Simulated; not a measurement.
**C2H5InS: one molecule under many settings**

Aim: run C2H5InS under a spread of inputs, and see what each costs and gives.

The runs use an electronic-structure code, Gaussian basis; the settings change from run to run.

### Step 1. The relaxed structure

An earlier PBE0-D4 in a triple-zeta def2 set relaxation fixed the geometry. In takes a core potential in def2 sets; no spin-orbit term is included.

SMILES `S/C=[CH]\[InH2]`, 9 atoms, charge 0, spin multiplicity 1.

Atoms are counted from 1 here; the program's logs count them from 0.

Bond lengths: S1–C2 1.743 Å, S1–H5 1.346 Å, C2–C3 1.338 Å, C2–H6 1.090 Å, C3–In4 2.126 Å, C3–H7 1.088 Å, In4–H8 1.721 Å, In4–H9 1.730 Å. Angles: C2–S1–H5 97.6°, S1–C2–C3 130.4°, S1–C2–H6 109.1°, C3–C2–H6 120.6°, C2–C3–In4 128.0°, C2–C3–H7 114.6°, In4–C3–H7 117.4°, C3–In4–H8 119.1°, C3–In4–H9 119.9°, H8–In4–H9 121.1°.

### Step 2. SPW92/def2-SVPD

Set apart from the defaults: atoms shaken by 0.03 Å.

The input, in.yaml:

```yaml
crystal:
  periodic: [false, false, false]
  atoms:
    - {symbol: S, position_ang: [-0.571253, 2.184237, 0.382882]}
    - {symbol: C, position_ang: [0.798207, 1.177478, 0.333662]}
    - {symbol: C, position_ang: [0.886029, -0.165849, 0.081964]}
    - {symbol: In, position_ang: [-0.598540, -1.506883, -0.413493]}
    - {symbol: H, position_ang: [-1.512404, 1.207795, 0.046256]}
    - {symbol: H, position_ang: [1.717809, 1.762650, 0.555206]}
    - {symbol: H, position_ang: [1.946932, -0.557357, 0.133038]}
    - {symbol: H, position_ang: [-0.285318, -3.142552, -0.716263]}
    - {symbol: H, position_ang: [-2.306412, -0.944095, -0.504864]}
basis:
  gaussian: {orbitals: def2-SVPD}
hamiltonian: {xc: {name: SPW92}}
output: {forces: true}
```

Started as:

```
> dft run in.yaml --threads 4 --pin off --events-out ev --progress --plain --max-ram 10444MiB
```

What it wrote:

```text
Functional definition: SPW92
  name "SPW92"
  cite "Dirac, Proc. Camb. Phil. Soc. 26, 376 (1930) doi:10.1017/S0305004100016108"
  cite "Slater, Phys. Rev. 81, 385 (1951) doi:10.1103/PhysRev.81.385"
  cite "Perdew & Wang, Phys. Rev. B 45, 13244 (1992) doi:10.1103/PhysRevB.45.13244"
  exchange = slater_x
  correlation = pw_c
1281 factors; their error is unknown
mean field evaluation 1: about -18079.6570 eV, gradient 6.8e1 eV
mean field evaluation 2: about -17993.5591 eV, gradient 1.6e2 eV
mean field evaluation 4: about -18088.8713 eV, gradient 3.2e1 eV
mean field evaluation 8: about -18091.8392 eV, gradient 8.6e-2 eV
mean field evaluation 16: about -18091.8009 eV, gradient 9.7e-5 eV
mean field -18091.80094647 eV, -664.8614217196 hartree, gradient 4.0e-5 eV, S^2 0.000000; 0 other end points of the search recorded, 0 dependent functions left out
the calculation of the forces begins
reference -18091.80100310 eV, -664.8614238007 hartree; 27, 27 occupied and 112, 112 virtual orbitals, 1281 factors
Total energy: -18091.80100310 eV, -664.8614238007 hartree
Atom 0 at    -0.571253     2.184237     0.382882 Å, force    -1.029396     0.258993    -0.122546 eV/Å
Atom 1 at     0.798207     1.177478     0.333662 Å, force     0.662553    -1.242352    -0.127267 eV/Å
Atom 2 at     0.886029    -0.165849     0.081964 Å, force     1.412065     0.895161     0.296996 eV/Å
Atom 3 at    -0.598540    -1.506883    -0.413493 Å, force    -1.161003     0.103081    -0.063316 eV/Å
Atom 4 at    -1.512404     1.207795     0.046256 Å, force     0.296904     0.253553     0.115727 eV/Å
Atom 5 at     1.717809     1.762650     0.555206 Å, force    -0.097563    -0.079066    -0.001944 eV/Å
Atom 6 at     1.946932    -0.557357     0.133038 Å, force    -0.745705     0.220843    -0.058412 eV/Å
Atom 7 at    -0.285318    -3.142552    -0.716263 Å, force     0.085091    -0.302593    -0.067815 eV/Å
Atom 8 at    -2.306412    -0.944095    -0.504864 Å, force     0.577054    -0.107621     0.028577 eV/Å
Dipole moment:     0.160584     0.006014     0.012312 e Å
```

Run time: 0.75 s. Hardware: 4 threads of Intel Xeon Platinum 8488C, shared host.

Largest force 1.698 eV/Å, dipole 0.77 D.

### Step 3. revPBE0/def2-SVP

This run has D3(BJ) dispersion, high accuracy.

The input, in.yaml:

```yaml
crystal:
  periodic: [false, false, false]
  atoms:
    - {symbol: S, position_ang: [-0.606242, 2.184812, 0.403540]}
    - {symbol: C, position_ang: [0.799658, 1.156730, 0.341683]}
    - {symbol: C, position_ang: [0.906707, -0.149314, 0.071151]}
    - {symbol: In, position_ang: [-0.648203, -1.519400, -0.402946]}
    - {symbol: H, position_ang: [-1.524402, 1.249504, 0.096813]}
    - {symbol: H, position_ang: [1.685085, 1.750006, 0.571213]}
    - {symbol: H, position_ang: [1.922928, -0.536475, 0.103233]}
    - {symbol: H, position_ang: [-0.247432, -3.162729, -0.719331]}
    - {symbol: H, position_ang: [-2.288088, -0.973124, -0.465356]}
basis:
  gaussian: {orbitals: def2-SVP}
hamiltonian: {xc: {name: revPBE0}, dispersion: d3bj}
accuracy: high
```

The command is unchanged.

What it wrote:

```text
Functional definition: revPBE0
  name "revPBE0"
  cite "Zhang & Yang, Phys. Rev. Lett. 80, 890 (1998) doi:10.1103/PhysRevLett.80.890"
  cite "Adamo & Barone, J. Chem. Phys. 110, 6158 (1999) doi:10.1063/1.478522"
  cite "Perdew, Burke & Ernzerhof, Phys. Rev. Lett. 77, 3865 (1996) doi:10.1103/PhysRevLett.77.3865"
  parameter a = 0.25
  parameter kappa = 1.245
  parameter beta = 0.06672455060314922
  exchange = (1 - a)*pbe_x(kappa = kappa, mu = beta*pi^2/3) + a*exact_x
  correlation = pbe_c(beta = beta)
2340 factors; integrals over basis functions are off by at most 1.5e-8 eV
mean field evaluation 1: about -18149.6901 eV, gradient 4.9e1 eV
mean field evaluation 2: about -18135.3064 eV, gradient 8.1e1 eV
mean field evaluation 4: about -18156.0263 eV, gradient 7.7e0 eV
mean field evaluation 8: about -18156.3431 eV, gradient 2.4e-1 eV
mean field evaluation 16: about -18156.3433 eV, gradient 7.0e-5 eV
mean field -18156.34327577 eV, -667.2333085731 hartree, gradient 4.9e-9 eV, S^2 0.000000; 0 other end points of the search recorded, 0 dependent functions left out
reference -18156.34327971 eV, -667.2333087180 hartree; 27, 27 occupied and 70, 70 virtual orbitals, 2340 factors
Total energy: -18156.80842958 eV, -667.2504026603 hartree
```

Wall time 2.2 s (4 threads of Intel Xeon Platinum 8488C, shared host).

### Step 4. RPBE/def2-SVPD

This run has D4 dispersion, the search for lower states set to full.

Edit in.yaml of step 3 so:

```diff
@@ -13,4 +13,4 @@
 basis:
-  gaussian: {orbitals: def2-SVP}
-hamiltonian: {xc: {name: revPBE0}, dispersion: d3bj}
-accuracy: high
+  gaussian: {orbitals: def2-SVPD}
+hamiltonian: {xc: {name: RPBE}, dispersion: d4}
+scf: {lower_state_search: full}
```

The command is unchanged.

What it wrote:

```text
Functional definition: RPBE
  name "RPBE"
  cite "Hammer, Hansen & Nørskov, Phys. Rev. B 59, 7413 (1999) doi:10.1103/PhysRevB.59.7413"
  cite "Perdew, Burke & Ernzerhof, Phys. Rev. Lett. 77, 3865 (1996) doi:10.1103/PhysRevLett.77.3865"
  parameter kappa = 0.804
  parameter beta = 0.06672455060314922
  exchange = rpbe_x(kappa = kappa, mu = beta*pi^2/3)
  correlation = pbe_c(beta = beta)
1281 factors; their error is unknown
mean field evaluation 1: about -18148.3994 eV, gradient 6.3e1 eV
mean field evaluation 2: about -18074.5081 eV, gradient 1.4e2 eV
mean field evaluation 4: about -18157.2542 eV, gradient 2.7e1 eV
mean field evaluation 8: about -18159.3162 eV, gradient 7.8e-2 eV
mean field evaluation 16: about -18159.2765 eV, gradient 8.2e-5 eV
mean field -18159.27653010 eV, -667.3411036816 hartree, gradient 8.2e-5 eV, S^2 0.000000; 0 other end points of the search recorded, 0 dependent functions left out
reference -18159.27658905 eV, -667.3411058480 hartree; 27, 27 occupied and 112, 112 virtual orbitals, 1281 factors
Total energy: -18160.01699625 eV, -667.3683153104 hartree
```

It took 0.9 s on 4 threads of Intel Xeon Platinum 8488C, shared host.

### Step 5. HSE06/def2-TZVPD

Options: multiplicity 3, restricted open-shell orbitals, finite nuclei.

Edit in.yaml of step 4 so:

```diff
@@ -13,4 +13,5 @@
 basis:
-  gaussian: {orbitals: def2-SVPD}
-hamiltonian: {xc: {name: RPBE}, dispersion: d4}
-scf: {lower_state_search: full}
+  gaussian: {orbitals: def2-TZVPD, nuclear_model: gaussian}
+magnetization: {spin_polarized: false, initial_magnetization: 2}
+hamiltonian: {xc: {name: HSE06}}
+output: {forces: true}
```

Same command.

What it wrote:

```text
Functional definition: HSE06
  name "HSE06"
  cite "Heyd, Scuseria & Ernzerhof, J. Chem. Phys. 118, 8207 (2003) doi:10.1063/1.1564060"
  cite "Krukau, Vydrov, Izmaylov & Scuseria, J. Chem. Phys. 125, 224106 (2006) doi:10.1063/1.2404663"
  cite "Heyd & Scuseria, J. Chem. Phys. 120, 7274 (2004) doi:10.1063/1.1668634"
  cite "Ernzerhof & Perdew, J. Chem. Phys. 109, 3313 (1998) doi:10.1063/1.476928"
  cite "Perdew, Burke & Ernzerhof, Phys. Rev. Lett. 77, 3865 (1996) doi:10.1103/PhysRevLett.77.3865"
  parent pbe
  parameter a = 0.25
  parameter omega = 0.11/bohr
  # The whole range is PBE's own exchange, as in plane waves. The composition of these papers is wPBEh.
  exchange = pbe_x - a*pbe_x_sr(omega) + a*exact_x_sr(omega)
  correlation = pbe_c
1431 factors; their error is unknown
168 factors; integrals over basis functions are off by at most 1.6e-6 eV
mean field evaluation 1: about -18139.2708 eV, gradient 7.2e1 eV
mean field evaluation 2: about -18036.3240 eV, gradient 1.7e2 eV
mean field evaluation 4: about -18147.8609 eV, gradient 3.0e1 eV
mean field evaluation 8: about -18154.2137 eV, gradient 1.5e0 eV
mean field evaluation 16: about -18154.2948 eV, gradient 6.3e-2 eV
mean field evaluation 32: about -18154.2948 eV, gradient 4.0e-5 eV
mean field evaluation 64: about -18123.8629 eV, gradient 4.2e1 eV
mean field -18154.29479663 eV, -667.1580283530 hartree, gradient 4.0e-5 eV, S^2 2.000000; 3 other end points of the search recorded, 0 dependent functions left out
the calculation of the forces begins
reference -18154.29486822 eV, -667.1580309841 hartree; 28, 26 occupied and 193, 195 virtual orbitals, 1431 factors
Total energy: -18154.29486822 eV, -667.1580309841 hartree
Atom 0 at    -0.606242     2.184812     0.403540 Å, force     1.038694    -1.160935    -0.131873 eV/Å
Atom 1 at     0.799658     1.156730     0.341683 Å, force    -0.228248     6.270913     1.332097 eV/Å
Atom 2 at     0.906707    -0.149314     0.071151 Å, force    -0.499144    -4.893319    -1.116257 eV/Å
Atom 3 at    -0.648203    -1.519400    -0.402946 Å, force    -0.090623    -0.408561    -0.098899 eV/Å
Atom 4 at    -1.524402     1.249504     0.096813 Å, force    -0.153081    -0.149312    -0.050070 eV/Å
Atom 5 at     1.685085     1.750006     0.571213 Å, force    -0.160648     0.117431     0.006853 eV/Å
Atom 6 at     1.922928    -0.536475     0.103233 Å, force    -0.010177    -0.026228    -0.007815 eV/Å
Atom 7 at    -0.247432    -3.162729    -0.719331 Å, force     0.053567     0.089888     0.026372 eV/Å
Atom 8 at    -2.288088    -0.973124    -0.465356 Å, force     0.049660     0.160123     0.039591 eV/Å
Dipole moment:     0.237643     0.580235     0.152838 e Å
```

Run time: 12 s. Hardware: 4 threads of Intel Xeon Platinum 8488C, shared host; peak memory 1.1 GiB.

Largest force 6.415 eV/Å, dipole 3.10 D.

(Continued in part 2 of 2.)
